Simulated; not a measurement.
Molecular dynamics of Zr$_{4}$V$_{8}$H

Input:

```yaml
crystal:
  lattice:
    - [7.439, 0.0, 0.0]
    - [0.0, 7.439, 0.0]
    - [0.0, 0.0, 19.509125]
  atoms:
    - { symbol: Zr, position: [0.0, 0.5, 0.0512581] }
    - { symbol: Zr, position: [0.75, 0.25, 0.1465853] }
    - { symbol: V, position: [0.125, 0.125, 0.0989217] }
    - { symbol: V, position: [0.875, 0.375, 0.289576] }
    - { symbol: V, position: [0.875, 0.125, 0.3849032] }
    - { symbol: V, position: [0.125, 0.375, 0.1942488] }
    - { symbol: Zr, position: [0.5, 0.0, 0.0512581] }
    - { symbol: Zr, position: [0.25, 0.75, 0.1465853] }
    - { symbol: V, position: [0.625, 0.625, 0.0989217] }
    - { symbol: V, position: [0.375, 0.875, 0.289576] }
    - { symbol: V, position: [0.375, 0.625, 0.3849032] }
    - { symbol: V, position: [0.625, 0.875, 0.1942488] }
    - { symbol: Zr, position: [0.0, 0.0, 0.2419124] }
    - { symbol: Zr, position: [0.75, 0.75, 0.3372396] }
    - { symbol: V, position: [0.125, 0.625, 0.289576] }
    - { symbol: V, position: [0.875, 0.875, 0.0989217] }
    - { symbol: V, position: [0.875, 0.625, 0.1942488] }
    - { symbol: V, position: [0.125, 0.875, 0.3849032] }
    - { symbol: Zr, position: [0.5, 0.5, 0.2419124] }
    - { symbol: Zr, position: [0.25, 0.25, 0.3372396] }
    - { symbol: V, position: [0.625, 0.125, 0.289576] }
    - { symbol: V, position: [0.375, 0.375, 0.0989217] }
    - { symbol: V, position: [0.375, 0.125, 0.1942488] }
    - { symbol: V, position: [0.625, 0.375, 0.3849032] }
    - { symbol: H, position: [0.1929432, 0.54765, 0.6171158] }
    - { symbol: H, position: [0.2445894, 0.6389012, 0.6171158] }
basis:
  ecutwfc: 420.0
kpoints:
  mp_grid: { grid: [2, 2, 1] }
hamiltonian:
  xc: pbe
scf:
  occupations: { method: fermi_dirac, width: 0.1 }
  lower_state_search: "off"
md:
  timestep: 0.5
  n_steps: 180
  ensemble: nve
  initial_velocities: zero
  seed: 227960
  initial_site_velocities:
    - { site: 24, velocity: [0.028124, 0.0, -0.033517] }
    - { site: 25, velocity: [0.028124, 0.0, -0.033517] }
  constraints: [{ sites: [0, 2, 6, 8, 15, 21] }]
```

Run as:

```bash
$ dft run input.yaml --threads 4 --pin off --max-ram 10240MiB --backend cpu --events-out ev --progress --plain --runs-dir out
```

It starts from an unrelaxed structure (largest force component 1.31 eV/Å).

Output, in part (step lines):

```
md step     0: t =     0.00 fs  T =    77.4 K  F+E_penalty+E_count = -80084.09115266 eV  E_kin = 0.199996 eV  conserved = -80083.89115713 eV  (11 SCF iters)
md step     1: t =     0.50 fs  T =    78.3 K  F+E_penalty+E_count = -80084.09354519 eV  E_kin = 0.202319 eV  conserved = -80083.89122612 eV  (6 SCF iters)
md step     2: t =     1.00 fs  T =    80.4 K  F+E_penalty+E_count = -80084.09937055 eV  E_kin = 0.207967 eV  conserved = -80083.89140374 eV  (6 SCF iters)
md step     3: t =     1.50 fs  T =    82.9 K  F+E_penalty+E_count = -80084.10588617 eV  E_kin = 0.214279 eV  conserved = -80083.89160695 eV  (6 SCF iters)
md step     4: t =     2.00 fs  T =    84.4 K  F+E_penalty+E_count = -80084.11002298 eV  E_kin = 0.218304 eV  conserved = -80083.89171882 eV  (6 SCF iters)
md step     5: t =     2.50 fs  T =    84.5 K  F+E_penalty+E_count = -80084.11020367 eV  E_kin = 0.218557 eV  conserved = -80083.89164670 eV  (4 SCF iters)
md step     6: t =     3.00 fs  T =    83.7 K  F+E_penalty+E_count = -80084.10768589 eV  E_kin = 0.216277 eV  conserved = -80083.89140921 eV  (3 SCF iters)
md step     7: t =     3.50 fs  T =    83.2 K  F+E_penalty+E_count = -80084.10616291 eV  E_kin = 0.214993 eV  conserved = -80083.89116957 eV  (3 SCF iters)
[... lines left out ...]
md step   180: t =    90.00 fs  T =   449.5 K  F+E_penalty+E_count = -80085.05368134 eV  E_kin = 1.162161 eV  conserved = -80083.89152072 eV  (8 SCF iters)
```

The steps, from the saved trajectory:

| time (fs) | T (K) | potential energy less start (eV) | conserved less start (meV/atom) |
| --- | --- | --- | --- |
| 0 | 77 | 0.000 | 0.00 |
| 3 | 84 | -0.017 | -0.01 |
| 6 | 97 | -0.053 | -0.02 |
| 9 | 114 | -0.096 | -0.01 |
| 12 | 136 | -0.151 | 0.00 |
| 15 | 166 | -0.228 | 0.00 |
| 18 | 204 | -0.327 | -0.02 |
| 21 | 243 | -0.428 | -0.02 |
| 24 | 280 | -0.523 | -0.01 |
| 27 | 317 | -0.620 | 0.00 |
| 30 | 357 | -0.724 | -0.01 |
| 33 | 395 | -0.823 | -0.02 |
| 36 | 424 | -0.896 | -0.02 |
| 39 | 442 | -0.943 | -0.01 |
| 42 | 455 | -0.977 | 0.00 |
| 45 | 462 | -0.996 | -0.02 |
| 48 | 458 | -0.986 | -0.02 |
| 51 | 442 | -0.943 | -0.01 |
| 54 | 420 | -0.885 | 0.00 |
| 57 | 398 | -0.829 | -0.02 |
| 60 | 373 | -0.764 | -0.02 |
| 63 | 344 | -0.690 | -0.01 |
| 66 | 320 | -0.628 | 0.00 |
| 69 | 308 | -0.596 | -0.01 |
| 72 | 302 | -0.581 | -0.02 |
| 75 | 302 | -0.582 | 0.00 |
| 78 | 318 | -0.623 | -0.01 |
| 81 | 348 | -0.699 | -0.01 |
| 84 | 383 | -0.791 | -0.01 |
| 87 | 425 | -0.899 | -0.01 |
| 90 | 450 | -0.963 | -0.01 |

All steps were run. The conserved energy stayed within 0.025 meV per atom of its start (net change -0.014 meV per atom), so the integration is sound. A run of 0.09 ps of so small a system gives no equilibrium averages. Limits of this set-up: coarse k mesh, slab without dipole correction, magnetic elements without spin, no dispersion correction for a molecule that may bind weakly.

Mean squared displacements from the first frame to the last: Zr 0.00 Å², V 0.07 Å², H 15.15 Å².

Last frame:

```xyz
26
Lattice="7.4390 0.0000 0.0000 0.0000 7.4390 0.0000 0.0000 0.0000 19.5091" Properties=species:S:1:pos:R:3
Zr 0.000 3.720 1.000
Zr 5.579 1.860 2.818
V 0.930 0.930 1.930
V 6.527 2.807 5.661
V 6.708 0.732 7.090
V 0.941 2.777 3.658
Zr 3.720 0.000 1.000
Zr 1.859 5.579 2.818
V 4.649 4.649 1.930
V 2.804 6.523 5.670
V 3.002 4.455 7.118
V 4.663 6.498 3.658
Zr -0.001 0.001 4.596
Zr 5.579 5.580 6.570
V 0.910 4.635 5.666
V 6.509 6.509 1.930
V 6.495 4.662 3.658
V 0.732 6.708 7.091
Zr 3.719 3.720 4.598
Zr 1.859 1.860 6.574
V 4.631 0.915 5.660
V 2.790 2.790 1.930
V 2.777 0.944 3.656
V 4.467 2.972 7.081
H 3.704 4.100 8.847
H 3.733 5.001 8.686
```

Run time: 38 min on 4 threads of Intel(R) Xeon(R) Platinum 8259CL CPU @ 2.50GHz (Skylake/Cascade Lake), on a shared host, peak memory 4.4 GiB.
